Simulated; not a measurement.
# GeN (quartet): the correlation ladder at distance Ge1–N2 = 1.830 Å, cc-pVDZ, part 2 of 2

Gaussian basis; cc-pVDZ, core rule «outside noble gas», up to 15 orbitals frozen.

## 11. CCSDTQ on UHF

The input, in.yaml:

```yaml
crystal:
  periodic: [false, false, false]
  atoms:
    - {symbol: Ge, position_ang: [0.000000, 0.000000, 0.000000]}
    - {symbol: N, position_ang: [0.000000, 0.000000, 1.830000]}
basis:
  gaussian: {orbitals: cc-pVDZ}
magnetization: {spin_polarized: true, initial_magnetization: 3}
correlation: {method: ccsdtq, electrons: outside_noble_gas}
```

Started as:

```
dft run in.yaml --threads 2 --pin off --events-out ev --progress --plain --max-ram 34560MiB --backend cuda --devices 0, --max-vram 37GiB
```

The program printed, shortened:

```text
Functional definition: HF
  name "HF"
  cite "Fock, Z. Phys. 61, 126 (1930) doi:10.1007/BF01340294"
  parent pbe
[...]
774 factors; integrals over basis functions are off by at most 2.4e-7 eV
[...]
mean field -57951.13766142 eV, -2129.6650283651 hartree, gradient 2.8e-6 eV, S^2 3.785853; 14 other end points of the search recorded, 0 dependent functions left out
determinant -57951.13766142 eV, -2129.6650283651 hartree, with singles and doubles -57955.90568890 eV, -2129.8402501434 hartree
determinant -57950.51831425 eV, -2129.6422677767 hartree, with singles and doubles -57955.75831390 eV, -2129.8348342119 hartree
determinant -57950.01148451 eV, -2129.6236421271 hartree, with singles and doubles -57955.21123638 eV, -2129.8147294838 hartree
determinant -57947.66719165 eV, -2129.5374909534 hartree, with singles and doubles -57952.41101497 eV, -2129.7118232451 hartree
determinant -57951.13766142 eV, -2129.6650283651 hartree, with singles and doubles -57955.90641212 eV, -2129.8402767212 hartree
determinant -57950.51831425 eV, -2129.6422677767 hartree, with singles and doubles -57955.77545986 eV, -2129.8354643145 hartree
15 core orbitals not correlated: weight in the atoms' cores, before any rotation towards them, 0.995 or more for the frozen orbitals, at most 0.004 for the correlated occupied ones
reference -57950.51831425 eV, -2129.6422677767 hartree; 6, 3 occupied and 20, 23 virtual orbitals, 774 factors
second order -4.26555298 eV of doubles, -0.00000000 eV of singles
cycle   1  -4.77466148 eV  change   -5.1e-1 eV  update   9.5e-2
[...]
cycle  39  -5.86662187 eV  change   -2.2e-7 eV  update   1.8e-7
WARN: these amplitudes may be one of several solutions (largest doubles amplitude 0.86, level shift 0.00 eV)
Total energy: -57956.38493613 eV, -2129.8578621540 hartree
```

Run time: 32 s. Hardware: 1 × H100 (card shared with other runs) with 2 threads of AMD EPYC 7R13, shared host; peak host memory 0.89 GiB.

From the report: ⟨S²⟩ of the determinant 3.956 (pure quartet: 3.75); correlation -5.8666 eV; T1 0.074; largest double amplitude 0.86. The report flags that the cluster equations may have other roots.

## 12. CASSCF and MRCISD+Q, 5 electrons in 5 orbitals

The input, in.yaml:

```yaml
crystal:
  periodic: [false, false, false]
  atoms:
    - {symbol: Ge, position_ang: [0.000000, 0.000000, 0.000000]}
    - {symbol: N, position_ang: [0.000000, 0.000000, 1.830000]}
basis:
  gaussian: {orbitals: cc-pVDZ}
magnetization: {spin_polarized: false, initial_magnetization: 3}
correlation: {method: fic_mrcisd_q, electrons: outside_noble_gas, active_space: {window: {electrons: 5, orbitals: 5}}}
```

Started as:

```
dft run in.yaml --threads 1 --pin off --events-out ev --progress --plain --max-ram 2880MiB --backend cpu
```

The program printed, shortened:

```text
Functional definition: HF
  name "HF"
  cite "Fock, Z. Phys. 61, 126 (1930) doi:10.1007/BF01340294"
  parent pbe
[...]
465 factors; integrals over basis functions are off by at most 4.2e-4 eV
[...]
mean field -57950.87447366 eV, -2129.6553563933 hartree, gradient 1.6e-6 eV, S^2 3.750000; 18 other end points of the search recorded, 0 dependent functions left out
reference -57950.87447366 eV, -2129.6553563933 hartree; 21, 18 occupied and 20, 23 virtual orbitals, 465 factors
state -57951.38155564 eV, -2129.6739913125 hartree
contracted CI cycle   1: correlation 0.00000000 eV, 0.0000000000 hartree, residual 1.75e1 eV
contracted CI cycle   2: correlation -4.10096042 eV, -0.1507075158 hartree, residual 3.23e0 eV
contracted CI cycle   3: correlation -4.28769183 eV, -0.1575697683 hartree, residual 9.70e-1 eV
[...]
contracted CI cycle   3: correlation -4.36311709 eV, -0.1603415956 hartree, residual 7.22e-1 eV
contracted CI cycle   4: correlation -4.37401848 eV, -0.1607422143 hartree, residual 2.45e-1 eV
contracted CI cycle   5: correlation -4.37541654 eV, -0.1607935920 hartree, residual 8.99e-2 eV
contracted CI cycle   6: correlation -4.37560018 eV, -0.1608003406 hartree, residual 3.46e-2 eV
contracted CI cycle   7: correlation -4.37562771 eV, -0.1608013526 hartree, residual 1.40e-2 eV
contracted CI cycle   8: correlation -4.37563321 eV, -0.1608015544 hartree, residual 7.20e-3 eV
contracted CI cycle   9: correlation -4.37563461 eV, -0.1608016060 hartree, residual 3.30e-3 eV
contracted CI cycle  10: correlation -4.37563488 eV, -0.1608016159 hartree, residual 1.29e-3 eV
state -57951.28210825 eV, -2129.6703366882 hartree; corrected -57955.99790929 eV, -2129.8436391802 hartree
state -57951.38155564 eV, -2129.6739913125 hartree; corrected -57956.05479515 eV, -2129.8457296971 hartree
Total energy: -57956.05479515 eV, -2129.8457296971 hartree
```

Wall time 7 s (1 thread of AMD EPYC 7R13, shared host).

From the report: 9 determinants; active occupations 1.97, 1.00, 1.00, 1.00, 0.03.

## 13. CASSCF and NEVPT2, 5 electrons in 5 orbitals

Changes to in.yaml since step 12:

```diff
@@ -8,2 +8,2 @@
 magnetization: {spin_polarized: false, initial_magnetization: 3}
-correlation: {method: fic_mrcisd_q, electrons: outside_noble_gas, active_space: {window: {electrons: 5, orbitals: 5}}}
+correlation: {method: sc_nevpt2, electrons: outside_noble_gas, active_space: {window: {electrons: 5, orbitals: 5}}}
```

Same command.

The program printed, shortened:

```text
Functional definition: HF
  name "HF"
  cite "Fock, Z. Phys. 61, 126 (1930) doi:10.1007/BF01340294"
  parent pbe
[...]
465 factors; integrals over basis functions are off by at most 4.2e-4 eV
[...]
mean field -57950.87447366 eV, -2129.6553563933 hartree, gradient 1.6e-6 eV, S^2 3.750000; 18 other end points of the search recorded, 0 dependent functions left out
reference -57950.87447366 eV, -2129.6553563933 hartree; 21, 18 occupied and 20, 23 virtual orbitals, 465 factors
state -57951.38155564 eV, -2129.6739913125 hartree
state -57951.38155564 eV, -2129.6739913125 hartree; corrected -57955.11211040 eV, -2129.8110866714 hartree
state -57951.28210825 eV, -2129.6703366882 hartree
state -57951.28210825 eV, -2129.6703366882 hartree; corrected -57955.10316276 eV, -2129.8107578516 hartree
state -57951.38155564 eV, -2129.6739913125 hartree; corrected -57955.11211040 eV, -2129.8110866714 hartree
Total energy: -57955.11211040 eV, -2129.8110866714 hartree
```

Run time: 6.5 s. Hardware: 1 thread of AMD EPYC 7R13, shared host.

From the report: 9 determinants; active occupations 1.97, 1.00, 1.00, 1.00, 0.03.

## 14. CASSCF and MRCISD+Q, 9 electrons in 8 orbitals

The input, in.yaml:

```yaml
crystal:
  periodic: [false, false, false]
  atoms:
    - {symbol: Ge, position_ang: [0.000000, 0.000000, 0.000000]}
    - {symbol: N, position_ang: [0.000000, 0.000000, 1.830000]}
basis:
  gaussian: {orbitals: cc-pVDZ}
magnetization: {spin_polarized: false, initial_magnetization: 3}
correlation: {method: fic_mrcisd_q, electrons: outside_noble_gas, active_space: {window: {electrons: 9, orbitals: 8}, shells: [{species: Ge, l: s, shell: 4}, {species: Ge, l: p, shell: 4}, {species: "N", l: s, shell: 2}, {species: "N", l: p, shell: 2}]}}
```

Launched as before.

The program printed, shortened:

```text
Functional definition: HF
  name "HF"
  cite "Fock, Z. Phys. 61, 126 (1930) doi:10.1007/BF01340294"
  parent pbe
[...]
774 factors; integrals over basis functions are off by at most 2.4e-7 eV
[...]
mean field -57950.87463342 eV, -2129.6553622644 hartree, gradient 1.4e-6 eV, S^2 3.750000; 18 other end points of the search recorded, 0 dependent functions left out
reference -57950.87463342 eV, -2129.6553622644 hartree; 21, 18 occupied and 20, 23 virtual orbitals, 774 factors
state -57952.20429350 eV, -2129.7042263712 hartree
contracted CI cycle   1: correlation 0.00000000 eV, 0.0000000000 hartree, residual 1.69e1 eV
contracted CI cycle   2: correlation -3.77071396 eV, -0.1385711821 hartree, residual 2.89e0 eV
contracted CI cycle   3: correlation -3.88775086 eV, -0.1428722090 hartree, residual 6.06e-1 eV
contracted CI cycle   4: correlation -3.89336163 eV, -0.1430784009 hartree, residual 1.48e-1 eV
contracted CI cycle   5: correlation -3.89368053 eV, -0.1430901203 hartree, residual 3.53e-2 eV
contracted CI cycle   6: correlation -3.89369854 eV, -0.1430907820 hartree, residual 7.81e-3 eV
contracted CI cycle   7: correlation -3.89369943 eV, -0.1430908147 hartree, residual 1.83e-3 eV
contracted CI cycle   8: correlation -3.89369948 eV, -0.1430908165 hartree, residual 3.78e-4 eV
state -57952.20429350 eV, -2129.7042263712 hartree; corrected -57956.35950992 eV, -2129.8569277582 hartree
Total energy: -57956.35950992 eV, -2129.8569277582 hartree
Checks for a lower state left out: starts, orbital_swaps
```

Run time: 5.5 s. Hardware: 1 thread of AMD EPYC 7R13, shared host; peak memory 0.25 GiB.

From the report: 384 determinants; active occupations 1.99, 1.94, 1.43, 1.43, 1.03, 0.58, 0.58, 0.04.

## 15. CASSCF and NEVPT2, 9 electrons in 8 orbitals

The input, in.yaml:

```yaml
crystal:
  periodic: [false, false, false]
  atoms:
    - {symbol: Ge, position_ang: [0.000000, 0.000000, 0.000000]}
    - {symbol: N, position_ang: [0.000000, 0.000000, 1.830000]}
basis:
  gaussian: {orbitals: cc-pVDZ}
magnetization: {spin_polarized: false, initial_magnetization: 3}
correlation: {method: sc_nevpt2, electrons: outside_noble_gas, active_space: {window: {electrons: 9, orbitals: 8}, shells: [{species: Ge, l: s, shell: 4}, {species: Ge, l: p, shell: 4}, {species: "N", l: s, shell: 2}, {species: "N", l: p, shell: 2}]}}
```

Same command.

The program printed, shortened:

```text
Functional definition: HF
  name "HF"
  cite "Fock, Z. Phys. 61, 126 (1930) doi:10.1007/BF01340294"
  parent pbe
[...]
774 factors; integrals over basis functions are off by at most 2.4e-7 eV
[...]
mean field -57950.87463342 eV, -2129.6553622644 hartree, gradient 1.4e-6 eV, S^2 3.750000; 18 other end points of the search recorded, 0 dependent functions left out
reference -57950.87463342 eV, -2129.6553622644 hartree; 21, 18 occupied and 20, 23 virtual orbitals, 774 factors
state -57952.20429350 eV, -2129.7042263712 hartree
state -57952.20429350 eV, -2129.7042263712 hartree; corrected -57955.55121701 eV, -2129.8272235417 hartree
Total energy: -57955.55121701 eV, -2129.8272235417 hartree
Checks for a lower state left out: starts, orbital_swaps
```

Wall time 4.6 s (1 thread of AMD EPYC 7R13, shared host).

From the report: 384 determinants; active occupations 1.99, 1.94, 1.43, 1.43, 1.03, 0.58, 0.58, 0.04.

## 16. Full CI

The input, in.yaml:

```yaml
crystal:
  periodic: [false, false, false]
  atoms:
    - {symbol: Ge, position_ang: [0.000000, 0.000000, 0.000000]}
    - {symbol: N, position_ang: [0.000000, 0.000000, 1.830000]}
basis:
  gaussian: {orbitals: cc-pVDZ}
magnetization: {spin_polarized: false, initial_magnetization: 3}
correlation: {method: fci, electrons: outside_noble_gas}
```

Started as:

```
dft run in.yaml --threads 2 --pin off --events-out ev --progress --plain --max-ram 34560MiB --backend cuda --devices 0, --max-vram 37GiB
```

The program printed, shortened:

```text
Functional definition: HF
  name "HF"
  cite "Fock, Z. Phys. 61, 126 (1930) doi:10.1007/BF01340294"
  parent pbe
[...]
774 factors; integrals over basis functions are off by at most 2.4e-7 eV
[...]
mean field -57950.87463342 eV, -2129.6553622644 hartree, gradient 9.4e-7 eV, S^2 3.750000; 18 other end points of the search recorded, 0 dependent functions left out
[...]
determinant -57950.87463342 eV, -2129.6553622644 hartree, with singles and doubles -57955.89586228 eV, -2129.8398890215 hartree
determinant -57950.19361722 eV, -2129.6303353806 hartree, with singles and doubles -57955.74222537 eV, -2129.8342429692 hartree
determinant -57949.76257414 eV, -2129.6144948397 hartree, with singles and doubles -57955.19232783 eV, -2129.8140346075 hartree
determinant -57950.87463342 eV, -2129.6553622644 hartree, with singles and doubles -57955.89653802 eV, -2129.8399138545 hartree
determinant -57950.19361722 eV, -2129.6303353806 hartree, with singles and doubles -57955.75777589 eV, -2129.8348144402 hartree
15 core orbitals not correlated: weight in the atoms' cores, before any rotation towards them, 0.999 or more for the frozen orbitals, at most 0.002 for the correlated occupied ones
reference -57950.87463342 eV, -2129.6553622644 hartree; 6, 3 occupied and 20, 23 virtual orbitals, 774 factors
state -57956.38152666 eV, -2129.8577368584 hartree
Total energy: -57956.38152666 eV, -2129.8577368584 hartree
```

Run time: 51 s. Hardware: 1 × H100 (card shared with other runs) with 2 threads of AMD EPYC 7R13, shared host; peak host memory 1.7 GiB.

From the report: 149,645,104 determinants, symmetry A1.

## 17. How many determinants matter

Natural occupations of the FCI state about the gap (report; correlated orbitals 1 to 10): 1.967, 1.909, 1.428, 1.426, 1.013, 0.558, 0.556, 0.041, 0.014, 0.014. The count of effectively unpaired electrons, Σ n²(2 − n)², is 3.67; a single determinant of this spin has 3.

## 18. The ladder

The yardstick is full CI for this spin, exact in this basis with these frozen cores. Rows without a time are mean-field rows or come out of runs for another level: lower rungs of the coupled-cluster runs, CASSCF and MRCISD of the multireference runs, or the Hartree-Fock search.

Differences are taken before rounding.

| method | energy from the lowest ROHF (meV) | from FCI (meV) | time |
| --- | --- | --- | --- |
| RMP2 | -3923.2 | +1583.9 |  |
| UMP2 | -3909.2 | +1597.8 |  |
| RCCSD | -4884.6 | +622.5 |  |
| UCCSD | -4900.8 | +606.2 |  |
| RCCSD(T) | -5148.4 | +358.7 | 8 s |
| UCCSD(T) | -5138.3 | +368.8 | 8.5 s |
| BCCD(T) | -5146.7 | +360.3 | 7 s |
| RCCSDT | -5402.6 | +104.5 |  |
| UCCSDT | -5405.9 | +101.2 |  |
| RCCSDT(Q) | -5536.1 | -29.1 | 28 s |
| UCCSDT(Q) | -5538.5 | -31.5 | 15 s |
| RCCSDTQ | -5505.7 | +1.4 | 73 s (GPU) |
| UCCSDTQ | -5510.5 | -3.4 | 32 s (GPU) |
| CASSCF valence | -1329.8 | +4177.2 |  |
| NEVPT2 valence | -4676.7 | +830.3 | 4.6 s |
| MRCISD valence | -5223.5 | +283.5 |  |
| MRCISD+Q valence | -5485.0 | +22.0 | 5.5 s |
| FCI | -5507.1 | 0 | 51 s (GPU) |

Some runs used a GPU and others CPU threads alone; cost is compared among the CPU runs only.

Among the levels timed on like hardware, those that no quicker one beats, quickest first: NEVPT2 valence (4.6 s, +830.3 meV); MRCISD+Q valence (5.5 s, +22.0 meV).

Not comparable, so not listed: CISD as a restricted active space (open shells left free, so some higher excitations enter); CISDTQ (they don't share determinant, frozen orbitals or solution with the rows shown, or repeat one).

Left out of the table: CASSCF pair, NEVPT2 pair, MRCISD pair, MRCISD+Q pair (the active space lost an orbital or holds another state than full CI finds).

Left out of the table: ROHF, UHF (another determinant or state than the rows shown).


## 19. Summary of results

What follows sums up all 2 parts.

| quantity | value |
| --- | --- |
| FCI from the ROHF energy | -5.5071 eV |
| RMP2 from FCI | +1583.9 meV |
| UMP2 from FCI | +1597.8 meV |
| RCCSD from FCI | +622.5 meV |
| RCCSD(T) from FCI | +358.7 meV |
| UCCSD(T) from FCI | +368.8 meV |
| RCCSDT(Q) from FCI | -29.1 meV |
| UCCSDT(Q) from FCI | -31.5 meV |
| NEVPT2 valence from FCI | +830.3 meV |
| MRCISD+Q valence from FCI | +22.0 meV |
| levels within 1 kcal/mol (43 meV) | RCCSDT(Q), UCCSDT(Q), RCCSDTQ, UCCSDTQ, MRCISD+Q valence |
| T1 diagnostic | 0.062 |
| effectively unpaired electrons | 3.67 |

RCCSD(T) lands +358.7 meV from the yardstick (6.5 % of the correlation energy). RCCSDT(Q), UCCSDT(Q), UCCSDTQ fall below full CI: unrestricted runs freeze a spin-polarised core, another one than full CI's, and coupled cluster isn't variational. The occupations show static correlation (3.67 effectively unpaired electrons where one determinant has 3). Of the multireference levels listed MRCISD+Q valence comes nearest in total energy (+22.0 meV), which doesn't show that its space is the better one. Coupled cluster took another determinant than the lowest Hartree-Fock one. These misses are within one basis, not against nature; the frozen cores of restricted and unrestricted runs differ, which can shift their rows.

Levels on UHF freeze UHF's core orbitals, full CI those of ROHF, so the U rows can settle a little off it for that reason alone.

MRCISD+Q valence reaches 22.0 meV from the reference in 5.5 s; the quickest level in the cost chart, NEVPT2 valence, takes 4.6 s and misses by 830.3 meV.
